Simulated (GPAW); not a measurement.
# NbZn3 in GPAW: convergence with plane-wave cutoff (eV)

Input of the first run (plane-wave cutoff (eV) 200); the others differ in this setting and in those tied to it:

run.py

```python
from ase.dft.bandgap import bandgap
from ase.io import read, write
from ase.units import GPa
from gpaw import GPAW, PW, setup_paths

setup_paths.insert(0, '.')

atoms = read('NbZn3.xyz')

calc = GPAW(mode=PW(200),
            xc='PBEsol',
            kpts={'size': (5, 5, 5), 'gamma': True},
            occupations={'name': 'fermi-dirac', 'width': 0.05},
            nbands=41,
            convergence={'density': 1e-05, 'energy': 1e-05},
            maxiter=100,
            txt='gpaw.txt')
atoms.calc = calc
energy = atoms.get_potential_energy()
forces = atoms.get_forces()
stress = atoms.get_stress()
calc.write('gs.gpw')
write('result.traj', atoms)
print(f'Energy: {energy:.6f} eV')
print('Forces (eV/A):')
print(forces.round(4))
print('Stress (GPa):', (stress / GPa).round(3))
print('Fermi level:', round(calc.get_fermi_level(), 4), 'eV')
print(f'Gap: {bandgap(calc)[0]:.4f} eV, direct: {bandgap(calc, direct=True)[0]:.4f} eV')
```

The input NbZn3.xyz:

```xyz
4
Lattice="3.9340000000 0.0000000000 0.0000000000 0.0000000000 3.9340000000 0.0000000000 0.0000000000 0.0000000000 3.9340000000" Properties=species:S:1:pos:R:3 pbc="T T T"
Nb     0.0000000000      0.0000000000      0.0000000000
Zn     1.9670000000      1.9670000000      0.0000000000
Zn     1.9670000000      0.0000000000      1.9670000000
Zn     0.0000000000      1.9670000000      1.9670000000
```

Potentials or basis: PAW data sets generated in the run's folder for this functional, pw.

Launch:

```sh
$ gpaw-setup -f PBEsol Nb Zn
$ OMP_NUM_THREADS=1 python run.py
```

Hardware: 1 thread of Arm Neoverse V2 (shared host).

| plane-wave cutoff (eV) | energy less the tightest run, at zero smearing (meV/atom) | pressure (GPa) | SCF cycles | CPU time (s) | peak memory (GiB) |
| --- | --- | --- | --- | --- | --- |
| 200 | 397.23 | -13.24 | 11 | 8.6 | 0.13 |
| 250 | 293.76 | -9.45 | 11 | 9.3 | 0.14 |
| 300 | 180.27 | -10.66 | 11 | 9.8 | 0.14 |
| 350 | 86.63 | -9.24 | 11 | 13 | 0.15 |
| 400 | 34.34 | -7.51 | 10 | 12 | 0.15 |
| 500 | 3.85 | -5.91 | 10 | 16 | 0.16 |
| 600 | 0.40 | -5.64 | 10 | 19 | 0.18 |
| 800 | 0.00 | -5.61 | 10 | 26 | 0.2 |
| 1000 | 0.00 | -5.61 | 10 | 34 | 0.24 |

Against the tightest run, the energy stays within 1 meV/atom from 600 on; the pressure stays within 0.1 GPa from 600 on. The tightest run that finished is the yardstick and may itself not be fully converged.
